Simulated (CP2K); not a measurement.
**SiHCl3 (trichlorosilane) at B3LYP/6-31G(d) (spherical functions)**

What is the energy change on altering one bond length of SiHCl3 (trichlorosilane) at B3LYP/6-31G* (spherical functions)? 

Program for the calculation: CP2K 2026.2.

4 further runs of the same task are left out: 4 that didn't finish.

**What was measured.**

From NIST CCCBDB, for the gas: dipole moment 0.86 D.

The runs below are set against these values where they give the same quantity.

## (1) Starting point

SiHCl3: 5 atoms, total charge 0, spin state singlet. SMILES: `Cl[SiH](Cl)Cl`. Geometry: relaxed at PBE0-D4/def2-TZVP.

Bond lengths: Cl1–Si2 2.030 Å, Si2–Cl3 2.030 Å, Si2–Cl4 2.030 Å, Si2–H5 1.469 Å. Angles: Cl1–Si2–Cl3 109.5°, Cl1–Si2–Cl4 109.5°, Cl3–Si2–Cl4 109.5°, Cl1–Si2–H5 109.5°, Cl3–Si2–H5 109.4°, Cl4–Si2–H5 109.4°.

## (2) A single-point energy at B3LYP/6-31G(d) (spherical functions)

calc.inp reads:

```
&GLOBAL
  PROJECT calc
  RUN_TYPE ENERGY
  PRINT_LEVEL MEDIUM
&END
&FORCE_EVAL
  METHOD QUICKSTEP
  &DFT
    BASIS_SET_FILE_NAME ./6_31gs.basis
    POTENTIAL_FILE_NAME POTENTIAL
    CHARGE 0
    MULTIPLICITY 1
    &QS
      METHOD GAPW
      EPS_DEFAULT 1.0E-10
    &END
    ! real-space grids
    &MGRID
      CUTOFF 280
      REL_CUTOFF 50
      NGRIDS 4
    &END
    ! no periodic images
    &POISSON
      PERIODIC NONE
      POISSON_SOLVER MULTIPOLE
    &END
    ! SCF settings
    &SCF
      SCF_GUESS ATOMIC
      EPS_SCF 1.0E-07
      MAX_SCF 150
      ADDED_MOS 5
      &DIAGONALIZATION
        ALGORITHM STANDARD
      &END
      &MIXING
        METHOD DIRECT_P_MIXING
        ALPHA 0.4
      &END
    &END
    ! exchange and correlation
    &XC
      &XC_FUNCTIONAL
        &HYB_GGA_XC_B3LYP
        &END
      &END
      ! exact exchange
      &HF
        FRACTION 0.2
        &SCREENING
          EPS_SCHWARZ 1.0E-10
          SCREEN_ON_INITIAL_P F
        &END
        &INTERACTION_POTENTIAL
          POTENTIAL_TYPE COULOMB
        &END
        &MEMORY
          MAX_MEMORY 1050
        &END
      &END
    &END
    ! extra output
    &PRINT
      &MOMENTS
        PERIODIC F
        REFERENCE COM
        MAX_MOMENT 1
      &END
      &MO ON
        ENERGIES T
        OCCUPATION_NUMBERS T
        NDIGITS 6
        &EACH
          QS_SCF 0
        &END
        ADD_LAST NUMERIC
      &END
      &LOWDIN ON
      &END
      &HIRSHFELD OFF
      &END
    &END
  &END
  ! atoms, cell and kinds
  &SUBSYS
    ! box in angstrom
    &CELL
      ABC [angstrom] 9.8 10.1 9.6
      PERIODIC NONE
    &END
    &COORD
      UNIT bohr
      Cl     3.1953946    -1.0798462     1.6854089
      Si    -0.1536347    -0.0239806     0.1425609
      Cl     0.0334482     3.6541634    -0.9284035
      Cl    -0.8995474    -2.2119622    -2.9180962
      H     -2.1756606    -0.3383744     2.0185110
    &END
    &TOPOLOGY
      &CENTER_COORDINATES
      &END
    &END
    &KIND Cl
      BASIS_SET 6-31Gs
      POTENTIAL ALL
      LEBEDEV_GRID 194
      RADIAL_GRID 100
    &END
    &KIND Si
      BASIS_SET 6-31Gs
      POTENTIAL ALL
      LEBEDEV_GRID 194
      RADIAL_GRID 100
    &END
    &KIND H
      BASIS_SET 6-31Gs
      POTENTIAL ALL
      LEBEDEV_GRID 194
      RADIAL_GRID 100
    &END
  &END
&END
```

On the command line:

```bash
$ OMP_NUM_THREADS=1 cp2k.psmp -i calc.inp > calc.out 2>&1
```

What it wrote:

```text
CP2K| version string:                                       CP2K version 2026.2
[...]
 GLOBAL| Method name                                                        CP2K
[...]
 GLOBAL| Run type                                                         ENERGY
[...]
 DFT| Spin restricted Kohn-Sham (RKS) calculation                            RKS
 DFT| Multiplicity                                                             1
[...]
 DFT| Charge                                                                   0
[...]
 FUNCTIONAL| HYB_GGA_XC_B3LYP:
[...]
 QS| Method:                                                                GAPW
[...]
 QS| Density cutoff [a.u.]:                                                140.0
[...]
 QS| Relative density cutoff [a.u.]:                                        25.0
[...]
                             - Atoms:                                          5
[...]
                             - Spherical basis functions:                     74
[...]
 Number of electrons:                                                         66
[...]
     1 P_Mix/Diag. 0.40E+00    6.1     0.41897577     -1671.3202983015 -1.67E+03
[...]
    12 DIIS/Diag.  0.13E-06    1.5     0.00000009     -1670.8166561026 -1.59E-12
  *** SCF run converged in    12 steps ***
[...]
  Overlap energy of the core charge distribution:               0.00000008021673
  Self energy of the core charge distribution:               -723.59816039372458
  Core Hamiltonian energy:                                   -957.98624949956127
  Hartree energy:                                             173.18536059206650
  Exchange-correlation energy:                                -13.69499451501742
  Hartree-Fock Exchange energy:                               -20.70090568511934
[...]
                     Mulliken Population Analysis
 #  Atom  Element  Kind  Atomic population                           Net charge
       1     Cl       1         17.174093                             -0.174093
       2     Si       2         13.465354                              0.534646
       3     Cl       1         17.172688                             -0.172688
       4     Cl       1         17.174419                             -0.174419
       5     H        3          1.013446                             -0.013446
 # Total charge                             66.000000                 -0.000000
[...]
  Dipole moment [Debye]
    X= -0.7982131E+00 Y= -0.1113188E+00 Z=  0.7439056E+00  Total=      1.0967824
 ENERGY| Total FORCE_EVAL ( QS ) energy [hartree]          -1670.816656102596426
[...]
```

Wall time 23 s (1 thread of Arm Neoverse V1, shared host); peak memory 0.56 GiB.

## (3) The distorted shape at the same level

run.inp reads:

```
&GLOBAL
 PROJECT run
 RUN_TYPE ENERGY
 PRINT_LEVEL MEDIUM
&END GLOBAL

&FORCE_EVAL
 METHOD QS
 &DFT
  BASIS_SET_FILE_NAME ./6_31gs.basis
  POTENTIAL_FILE_NAME POTENTIAL
  CHARGE 0
  MULTIPLICITY 1
  &QS
   METHOD GAPW
   EPS_DEFAULT 1.0E-10
  &END QS
  &MGRID
   CUTOFF 280
   REL_CUTOFF 50
   NGRIDS 4
  &END MGRID
  &POISSON
   PERIODIC NONE
   POISSON_SOLVER MULTIPOLE
  &END POISSON
  &SCF
   SCF_GUESS ATOMIC
   EPS_SCF 1.0E-06
   MAX_SCF 50
   &OT ON
    MINIMIZER DIIS
    PRECONDITIONER FULL_ALL
   &END OT
   &OUTER_SCF
    EPS_SCF 1.0E-06
    MAX_SCF 8
   &END OUTER_SCF
  &END SCF
  ! exchange and correlation
  &XC
   &XC_FUNCTIONAL
    &HYB_GGA_XC_B3LYP
    &END HYB_GGA_XC_B3LYP
   &END XC_FUNCTIONAL
   ! exact exchange
   &HF
    FRACTION 0.2
    &SCREENING
     EPS_SCHWARZ 1.0E-10
     SCREEN_ON_INITIAL_P F
    &END SCREENING
    &INTERACTION_POTENTIAL
     POTENTIAL_TYPE COULOMB
    &END INTERACTION_POTENTIAL
    &MEMORY
     MAX_MEMORY 1050
    &END MEMORY
   &END HF
  &END XC
  ! extra output
  &PRINT
   &MOMENTS
    PERIODIC F
    REFERENCE COM
    MAX_MOMENT 1
   &END MOMENTS
   &MO_CUBES
    NLUMO 5
    NHOMO -1
    WRITE_CUBE F
   &END MO_CUBES
   &LOWDIN ON
   &END LOWDIN
   &HIRSHFELD OFF
   &END HIRSHFELD
   &MO_MOLDEN ON
    NDIGITS 8
    NLUMO 5
   &END MO_MOLDEN
  &END PRINT
 &END DFT
 ! atoms, cell and kinds
 &SUBSYS
  ! box in angstrom
  &CELL
   ABC [angstrom] 9.8 11.7 9.6
   PERIODIC NONE
  &END CELL
  &COORD
   Cl     1.611732    -2.128501     1.345252
   Si    -0.160498    -1.569761     0.528812
   Cl     0.017700     1.933700    -0.491290
   Cl    -0.555218    -2.727591    -1.090818
   H     -1.230508    -1.736131     1.521522
  &END COORD
  &TOPOLOGY
   &CENTER_COORDINATES
   &END CENTER_COORDINATES
  &END TOPOLOGY
  &KIND Cl
   BASIS_SET 6-31Gs
   POTENTIAL ALL
   LEBEDEV_GRID 194
   RADIAL_GRID 100
  &END KIND
  &KIND Si
   BASIS_SET 6-31Gs
   POTENTIAL ALL
   LEBEDEV_GRID 194
   RADIAL_GRID 100
  &END KIND
  &KIND H
   BASIS_SET 6-31Gs
   POTENTIAL ALL
   LEBEDEV_GRID 194
   RADIAL_GRID 100
  &END KIND
 &END SUBSYS
&END FORCE_EVAL
```

On the command line:

```bash
$ OMP_NUM_THREADS=1 cp2k.psmp -i run.inp > run.out 2>&1
```

What it wrote:

```text
CP2K| version string:                                       CP2K version 2026.2
[...]
 GLOBAL| Method name                                                        CP2K
[...]
 GLOBAL| Run type                                                         ENERGY
[...]
 DFT| Spin restricted Kohn-Sham (RKS) calculation                            RKS
 DFT| Multiplicity                                                             1
[...]
 DFT| Charge                                                                   0
[...]
 FUNCTIONAL| HYB_GGA_XC_B3LYP:
[...]
 QS| Method:                                                                GAPW
[...]
 QS| Density cutoff [a.u.]:                                                140.0
[...]
 QS| Relative density cutoff [a.u.]:                                        25.0
[...]
                             - Atoms:                                          5
[...]
                             - Spherical basis functions:                     74
[...]
 Number of electrons:                                                         66
[...]
     1 OT DIIS     0.15E+00    5.8     0.32694238     -1638.2853040207 -1.64E+03
[...]
    20 OT DIIS     0.15E+00    1.6     0.00000077     -1670.6767288355 -1.06E-09
  *** SCF run converged in    20 steps ***
[...]
  Overlap energy of the core charge distribution:               0.00000006903868
  Self energy of the core charge distribution:               -723.59816039372458
  Core Hamiltonian energy:                                   -958.28898067635998
  Hartree energy:                                             173.51029189524732
  Exchange-correlation energy:                                -13.56714113008529
  Hartree-Fock Exchange energy:                               -20.65453812298764
[...]
                     Mulliken Population Analysis
 #  Atom  Element  Kind  Atomic population                           Net charge
       1     Cl       1         17.106278                             -0.106278
       2     Si       2         13.425345                              0.574655
       3     Cl       1         17.387629                             -0.387629
       4     Cl       1         17.106165                             -0.106165
       5     H        3          0.974584                              0.025416
 # Total charge                             66.000000                  0.000000
[...]
  Dipole moment [Debye]
    X= -0.8377646E+00 Y= -0.5895197E+01 Z=  0.2210445E+01  Total=      6.3514772
[...]
 HOMO - LUMO gap [eV] :    1.762790
 ENERGY| Total FORCE_EVAL ( QS ) energy [hartree]          -1670.676728835537688
[...]
```

Wall time 1.9 min (1 thread of Arm Neoverse V1, shared host); peak memory 0.61 GiB.

## (4) Results

At B3LYP/6-31G* (spherical functions):

| quantity | value |
| --- | --- |
| first shape: total energy | -1670.81666 Eh |
| first shape: dipole moment | 1.10 D |
| first shape: HOMO energy | -9.07 eV |
| first shape: LUMO energy | -0.29 eV |
| first shape: HOMO–LUMO gap | 8.78 eV |
| distorted shape: total energy | -1670.67673 Eh |
| distorted shape: dipole moment | 6.35 D |
| distorted shape: HOMO energy | -7.12 eV |
| distorted shape: LUMO energy | -5.36 eV |
| distorted shape: HOMO–LUMO gap | 1.76 eV |
| energy change with the Si2–Cl3 bond stretched from 2.030 to 3.653 Å | 3.808 eV |

What this shows: One bond (distorted shape) is far stretched, which a spin-restricted single reference describes badly; a broken-symmetry solution may lie lower. With the Si2–Cl3 bond stretched from 2.030 to 3.653 Å the energy rises by 3.81 eV (88 kcal/mol). The first shape isn't relaxed at this level, so the change isn't measured from a minimum. A restricted reference can't describe the breaking bond well at this length. Experiment gives 0.86 D for the dipole moment (NIST CCCBDB), so the computed value is 0.24 D (28 %) too high.
